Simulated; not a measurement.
# NaScSe2: response to strain

Aim: deform NaScSe2 (zz strain of +1 %) and compute stress, forces and field gradients with LAPW, PAW and all-electron datasets made for the crystal.

Computed with an electronic-structure code (DFT PBEsol, scalar-relativistic, unless a step's input says otherwise).

## 1. The structure to begin with

It takes space group R-3m (No. 166, trigonal). The conventional cell has a = 3.919 Å, b = 3.919 Å, c = 20.708 Å, α = 90.00°, β = 90.00°, γ = 120.00°. Na (site symmetry -3m) is surrounded by 6 Se at 2.98 Å. Around Sc (site symmetry -3m) lie 6 Se at 2.72 Å. Se (site symmetry 3m) is surrounded by 3 Sc at 2.72 Å and 3 Na at 2.98 Å.

Structure file:

```cif
data_structure
_symmetry_space_group_name_H-M 'P 1'
_symmetry_Int_Tables_number 1
_cell_length_a 7.2641
_cell_length_b 7.2641
_cell_length_c 7.2641
_cell_angle_alpha 31.300
_cell_angle_beta 31.300
_cell_angle_gamma 31.300
_cell_volume 91.82
loop_
_atom_site_label
_atom_site_type_symbol
_atom_site_fract_x
_atom_site_fract_y
_atom_site_fract_z
_atom_site_occupancy
Na1 Na 0.00000 0.00000 0.00000 1
Sc1 Sc 0.50000 0.50000 0.50000 1
Se1 Se 0.23958 0.23958 0.23958 1
Se2 Se 0.76042 0.76042 0.76042 1
```

Atoms are numbered in the order of the input: Na1, Sc2, Se3, Se4.

## 2. The deformed structure

Space group R-3m before, R-3m after.

## 3. All-electron LAPW

input.yaml reads:

```yaml
crystal:
  lattice:
    - [1.9595499654, 1.1313467, 6.9716967]
    - [-1.9595499654, 1.1313467, 6.9716967]
    - [0.0, -2.2626934, 6.9716967]
  atoms:
    - { symbol: Na, position: [0.0, 0.0, 0.0] }
    - { symbol: Sc, position: [0.5, 0.5, 0.5] }
    - { symbol: Se, position: [0.23958, 0.23958, 0.23958] }
    - { symbol: Se, position: [0.76042, 0.76042, 0.76042] }
kpoints:
  mp_grid: { grid: [7, 7, 7] }
  band_path:
    path:
      - [0.0, 0.0, 0.0]
      - [0.5, 0.5, 0.5]
      - [0.8157774292, 0.1842225708, 0.5]
      - [0.5, -0.1842225708, 0.1842225708]
      - [0.5, 0.0, 0.0]
      - [0.0, 0.0, 0.0]
      - [0.3421112854, -0.3421112854, 0.0]
      - [0.6578887146, 0.0, 0.3421112854]
      - [0.5, 0.0, 0.5]
    npoints: 5
scf:
  occupations: { method: fermi_dirac, width: 0.02 }
hamiltonian:
  xc: pbesol
  pseudopotentials: { kind: all_electron, lapw: { basis_error: 0.001 } }
output:
  forces: true
  stress: true
  eigenvalues: true
```

Started as:

```
$ dft run input.yaml --threads 1 --pin off --max-ram 4096MiB --backend cpu --events-out ev --progress --plain --runs-dir out
```

Standard output, cut to the lines that bear on the results:

```text
LAPW: plane waves up to 7.739 Å⁻¹, error target 1.0e-3 eV per atom; small_component_spin mean_spin; Na in spheres of 1.382 Å, 9 of its electrons in bands, Dirac shells []; Sc in spheres of 1.382 Å, 11 of its electrons in bands, Dirac shells []; Se in spheres of 1.347 Å, 24 of its [...]
Pseudopotentials: kind: all_electron
Pseudopotential: Na, LAPW, valence charge 9, Koelling and Harmon's equation, gaussian nucleus
Pseudopotential: Sc, LAPW, valence charge 11, Koelling and Harmon's equation, gaussian nucleus
Pseudopotential: Se, LAPW, valence charge 24, Koelling and Harmon's equation, gaussian nucleus
Functional definition: PBEsol
[...]
Crystal: 4 atoms, lattice volume = 92.735 Å³
Basis set: ecut = 228.20308588076443 eV, 713 PW (Γ), FFT grids on a1−a3, a2−a3, a3, exchange–correlation at level 2
Bands: 41, of which v1, the nominal top of the filled ones, is band 34 counted from 1 (33 counted from 0)
Symmetry: 12 space group operations
Space group: R-3m (ITA 166), of the structure as read, at distance tolerance 4.5e-5 Å
k-points: 44 of 343
[...]
SCF iter   1: F=—  HF=-157349.203504 eV  |F-HF|=—  |Δ(HF+E_count)|=         —  Δρ=2.87e-2  dr2=1.48e0  ethr=2.17e-3  ⟨swp⟩=2.0  Hψ=11891  notcnv=0
[...]
the basis was enlarged: its passes take 399.8 KiB over the memory plan, 1 of 1 planned eigensolver slots
[...]
SCF iter  10: F=-157348.640217 eV  HF=-157348.640217 eV  |F-HF|=1.05e-8  |Δ(HF+E_count)|=   1.34e-8  Δρ=3.67e-6  dr2=1.89e-8  ethr=2.41e-10  ⟨swp⟩=2.0  Hψ=5412  notcnv=0
[...]
NSCF: frozen V_eff on 41 k-points
SCF converged after 10 iterations
Free energy (F): -157348.640217 eV
[...]
E sigma→0 (E₀):  -157348.640217 eV
Fermi energy:    7.983454 eV
[...]
--- Forces (eV/Å), atoms counted from 1 ---
  atom   1  Na     0.00000000     0.00000000    -0.00000000
  atom   2  Sc     0.00000000     0.00000000     0.00000000
  atom   3  Se     0.00000000    -0.00000000    -0.18535618
  atom   4  Se     0.00000000     0.00000000     0.18535618
[...]
--- Stress (GPa, compression-positive) ---
       -1.736696       0.000000       0.000000
        0.000000      -1.736696       0.000000
        0.000000       0.000000      -1.977587
  P = ⅓ Tr σ = -1.8170 GPa (-18.170 kbar)
--- Band table (eV; the first three rows and the last of 44) ---
[...]
```

It took 33 s on 1 thread of Intel Xeon Platinum 8488C (Sapphire Rapids), shared host; peak memory 0.55 GiB.

Result: pressure -1.82 GPa; gap 1.18 eV, indirect from Γ to F; largest force 0.185 eV/Å.

## 4. PAW on the default files

input.yaml reads:

```yaml
crystal:
  lattice:
    - [1.9595499654, 1.1313467, 6.9716967]
    - [-1.9595499654, 1.1313467, 6.9716967]
    - [0.0, -2.2626934, 6.9716967]
  atoms:
    - { symbol: Na, position: [0.0, 0.0, 0.0] }
    - { symbol: Sc, position: [0.5, 0.5, 0.5] }
    - { symbol: Se, position: [0.23958, 0.23958, 0.23958] }
    - { symbol: Se, position: [0.76042, 0.76042, 0.76042] }
kpoints:
  mp_grid: { grid: [7, 7, 7] }
scf:
  occupations: { method: fermi_dirac, width: 0.02 }
hamiltonian:
  xc: pbesol
  pseudopotentials: { kind: paw }
output:
  forces: true
  stress: true
  eigenvalues: true
  efg: { contact_densities: true }
```

Started as:

```
$ dft run input.yaml --threads 1 --pin off --max-ram 4096MiB --backend cpu --events-out ev --progress --plain --runs-dir out
```

Standard output:

```text
basis.fft_grid_basis auto: the FFT boxes are laid along the combinations [[1, 0, -1], [0, 1, -1], [0, 0, 1]] of the cell's own vectors, 3.919, 3.919 and 7.330 Å long. The dense box has 27×27×50 points. Along the cell's own vectors, as sized, it would have 50×50×50, 3.43 times as many. Of the 12 symmetry operations that the crystal satisfies within crystal.symmetry.tolerance (time reversal apart; of a slab, those that keep its plane) the dense box along the cell's own vectors carries 12, and the one as laid loses 8 of those. basis.fft_grid_basis: typed keeps the cell's own vectors: state it where this run's energies or levels are differenced outside the engine with another run's, or held beside a run that keeps those vectors.
Engine: dft
Pseudopotentials: kind: paw
Pseudopotential: Na, paw, valence charge 9, recommended cutoff 420 eV (normal)
Pseudopotential: Sc, paw, valence charge 11, recommended cutoff 420 eV (normal)
Pseudopotential: Se, paw, valence charge 16, recommended cutoff 420 eV (normal)
[... 1 set-up line as earlier in the session ...]
  exchange = pbesol_x
  correlation = pbesol_c
Crystal: 4 atoms, lattice volume = 92.735 Å³
Basis set: ecut = 420 eV, 1811 PW (Γ), FFT grids on a1−a3, a2−a3, a3, exchange–correlation on 54×54×100 points (8 copies of the dense FFT grid, shifted against one another)
Bands: 32, of which v1, the nominal top of the filled ones, is band 26 counted from 1 (25 counted from 0)
[... 2 set-up lines as earlier in the session ...]
k-points: 44 of 343
Non-local potential: Na, projectors of the file, l = 0: 3, l = 1: 2, l = 2: 1
Non-local potential: Sc, projectors of the file, l = 0: 3, l = 1: 2, l = 2: 3, l = 3: 1
Non-local potential: Se, projectors of the file, l = 0: 2, l = 1: 2, l = 2: 3, l = 3: 1
PAW form: soft (Blöchl's): semilocal exchange-correlation on the pseudo side does not see the compensation charge
PAW frozen core: Na, regenerated for the run's functional, and the local potential with it (the file was generated under x = pbe(κ = 0.804, μ = 0.2195149727645171), c = pbe(β = 0.06672455060314922))
PAW frozen core: Sc, regenerated for the run's functional, and the local potential with it (the file was generated under x = pbe(κ = 0.804, μ = 0.2195149727645171), c = pbe(β = 0.06672455060314922))
PAW frozen core: Se, regenerated for the run's functional, and the local potential with it (the file was generated under x = pbe(κ = 0.804, μ = 0.2195149727645171), c = pbe(β = 0.06672455060314922))
PAW one-centre angular grid: Na, 110 points (default); XC on 64 Gauss nodes
PAW one-centre angular grid: Sc, 590 points (default); XC on 64 Gauss nodes
PAW one-centre angular grid: Se, 590 points (default); XC on 64 Gauss nodes
Initial density: superposition of atomic densities (neutral atoms: chi_scale 0, normalization atom), corrected by the library's trained network
Initial wavefunctions: pseudopotential atomic-orbital guess
Functional: x = pbesol(κ = 0.804, μ = 0.12345679012345678), c = pbesol(β = 0.046)
SCF iter   1: F=—  HF=-14442.015235 eV  |F-HF|=—  |Δ(HF+E_count)|=         —  Δρ=2.73e-3  dr2=6.97e-3  ethr=1.77e-3  ⟨swp⟩=6.1  Hψ=4980  notcnv=0
preconditioner: auto → Resta (q_TF=auto, 2.478 Å⁻¹)  ε∞=4.9  [insulator: Δε(μ)=1.197 eV  Ē_g=7.836 eV  σ=0.020 eV  W_gap=1.00  n_scr=28 (ndim 8)  ℏωp=15.4 eV  f_vac=0.054  D(μ)=0.00/eV (n_scr^D=0)  ε∞_Penn≈4.9]
SCF iter   2: F=—  HF=-14442.013269 eV  |F-HF|=—  |Δ(HF+E_count)|=   1.97e-3  Δρ=1.32e-3  dr2=1.78e-3  ethr=1.34e-5  ⟨swp⟩=2.0  Hψ=3120  notcnv=0  defer=48
SCF iter   3: F=—  HF=-14442.013077 eV  |F-HF|=—  |Δ(HF+E_count)|=   1.93e-4  Δρ=4.22e-4  dr2=1.89e-4  ethr=3.43e-6  ⟨swp⟩=2.0  Hψ=2190  notcnv=0  defer=4
automatic band count: iteration 3 solves 31 bands in place of 32: the levels show a gap, and the empty bands left out lie too high to hold charge; the band table lists the bands solved (type scf.n_extra_bands for more)
SCF iter   4: F=—  HF=-14442.013104 eV  |F-HF|=—  |Δ(HF+E_count)|=   2.73e-5  Δρ=1.06e-4  dr2=1.53e-5  ethr=3.64e-7  ⟨swp⟩=2.0  Hψ=1710  notcnv=0  defer=4
SCF iter   5: F=—  HF=-14442.013099 eV  |F-HF|=—  |Δ(HF+E_count)|=   5.41e-6  Δρ=4.87e-5  dr2=2.63e-6  ethr=2.94e-8  ⟨swp⟩=2.0  Hψ=1975  notcnv=0  defer=4
SCF iter   6: F=—  HF=-14442.013099 eV  |F-HF|=—  |Δ(HF+E_count)|=   9.18e-7  Δρ=1.43e-5  dr2=1.77e-7  ethr=5.06e-9  ⟨swp⟩=2.0  Hψ=1624  notcnv=0  defer=4
SCF iter   7: F=-14442.013100 eV  HF=-14442.013100 eV  |F-HF|=1.14e-9  |Δ(HF+E_count)|=   1.96e-7  Δρ=3.55e-6  dr2=1.05e-8  ethr=1.92e-10  ⟨swp⟩=4.8  Hψ=5137  notcnv=0
SCF 1 converged in 7 iterations: F = -14442.013100 eV  dr2 = 1.05e-8
SCF converged after 7 iterations
Free energy (F): -14442.013100 eV
Harris-Foulkes:  -14442.013100 eV  (|F-HF|=1.14e-9)
Internal energy: -14442.013100 eV  (E = F + TS)
E sigma→0 (E₀):  -14442.013100 eV
Fermi energy:    7.649301 eV
--- Per-component energies (eV) ---
  E_band       = -1143.581632
  E_kinetic    = 621.012255
  E_local      = -7102.658073  (includes V_loc(G=0)·N_el)
  E_nonlocal   = -989.730654
  E_hartree    = 3210.605030
  E_xc         = -350.873878
  E_vxc        = -377.659817  (∫ρ·V_xc dr)
  E_paw        = -4919.103155  (= ΣΔE_a)
  E_vpaw       = 284.244090  (= ΣTr[D̂ρ^β])
  E_aug_tail   = -0.001227  (compensation charges beyond the density's cutoff)
  E_ewald      = -4913.464018
  E_core_change = 2.200620  (= ΣΔE_core)
  E_smearing   = -0.000000  (= −TS)
  E_closure    = 0.000000  (closes the sum)
  Σ components = -14442.013100   (vs F -14442.013100, Δ=0.00e0)
--- Forces (eV/Å), atoms counted from 1 ---
  atom   1  Na     0.00000000     0.00000000     0.00000000
  atom   2  Sc     0.00000000     0.00000000     0.00000000
  atom   3  Se     0.00000000     0.00000000    -0.18556958
  atom   4  Se     0.00000000    -0.00000000     0.18556958
  max |Σ_I F_I| component: 2.89e-19 eV/Å
--- Stress (GPa, compression-positive) ---
       -1.743664       0.000000       0.000000
        0.000000      -1.743664      -0.000000
        0.000000      -0.000000      -1.984722
  P = ⅓ Tr σ = -1.8240 GPa (-18.240 kbar)
--- PAW observables at the nuclei: V_zz in 10²¹ V/m², potentials from the cell's mean, atoms counted from 1 ---
  atom   1  Na V_zz =    -0.258220   η = 0.0000   by run symmetry: allowed
            electrostatic potential = -978.716553 V   contact ρ = 5876.191567 e/Å³
  atom   2  Sc V_zz =    -0.138328   η = 0.0000   by run symmetry: allowed
            electrostatic potential = -2365.795425 V   contact ρ = 48426.467684 e/Å³
  atom   3  Se V_zz =    +0.226182   η = 0.0000   by run symmetry: allowed
            electrostatic potential = -4709.248213 V   contact ρ = 262388.546164 e/Å³
  atom   4  Se V_zz =    +0.226182   η = 0.0000   by run symmetry: allowed
            electrostatic potential = -4709.248213 V   contact ρ = 262388.546164 e/Å³
--- Band table (eV; the first three rows and the last of 44) ---
  k-point 0: bands = ["-43.9471", "-42.3133", "-39.4216", "-39.4216", "-39.4216", "-39.4216", "-39.4166", "-39.4166", "-39.4151", "-39.4151", "-39.4149", "-39.4149", "-21.0205", "-20.9814", "-20.9814", "-16.0308", "-16.0308", "-16.0296", "-5.5704", "-4.7333", "2.9575", "5.3351", "5.3351", "6.5404", "7.0483", "7.0483", "8.9311", "8.9311", "9.0981", "10.2762", "10.9566"]
  k-point 1: bands = ["-43.9470", "-42.3127", "-39.4216", "-39.4216", "-39.4215", "-39.4214", "-39.4166", "-39.4165", "-39.4151", "-39.4151", "-39.4149", "-39.4149", "-21.0178", "-20.9934", "-20.9840", "-16.0347", "-16.0317", "-16.0286", "-5.4316", "-4.7041", "3.1854", "4.8452", "5.3568", "5.9278", "6.6279", "6.6858", "8.8969", "9.2717", "9.2784", "10.3358", "10.8444"]
  k-point 2: bands = ["-43.9467", "-42.3113", "-39.4217", "-39.4216", "-39.4214", "-39.4210", "-39.4165", "-39.4165", "-39.4151", "-39.4149", "-39.4149", "-39.4147", "-21.0205", "-21.0113", "-20.9899", "-16.0433", "-16.0336", "-16.0265", "-5.0899", "-4.6379", "3.7090", "4.1842", "4.4616", "5.3771", "6.1490", "6.1659", "8.6695", "9.6463", "9.7085", "10.3518", "10.8265"]
  k-point 43: bands = ["-43.9470", "-42.3127", "-39.4217", "-39.4216", "-39.4215", "-39.4214", "-39.4166", "-39.4165", "-39.4151", "-39.4151", "-39.4149", "-39.4149", "-21.0178", "-20.9934", "-20.9840", "-16.0347", "-16.0317", "-16.0287", "-5.3312", "-4.8349", "3.9046", "4.3890", "5.3978", "5.8138", "5.9794", "6.6063", "8.8562", "9.2604", "9.6349", "10.2059", "10.9520"]
```

Run time: 5.9 s. Hardware: 1 thread of Intel Xeon Platinum 8488C (Sapphire Rapids), shared host; peak memory 0.53 GiB.

Result: pressure -1.82 GPa; gap on the k mesh 1.21 eV (an odd mesh misses the zone boundary); largest force 0.186 eV/Å; Vzz Na1 -0.26 (η = 0.00), Sc2 -0.14 (η = 0.00), Se3 0.23 (η = 0.00) (10²¹ V/m²).

(Continued in part 2 of 2.)
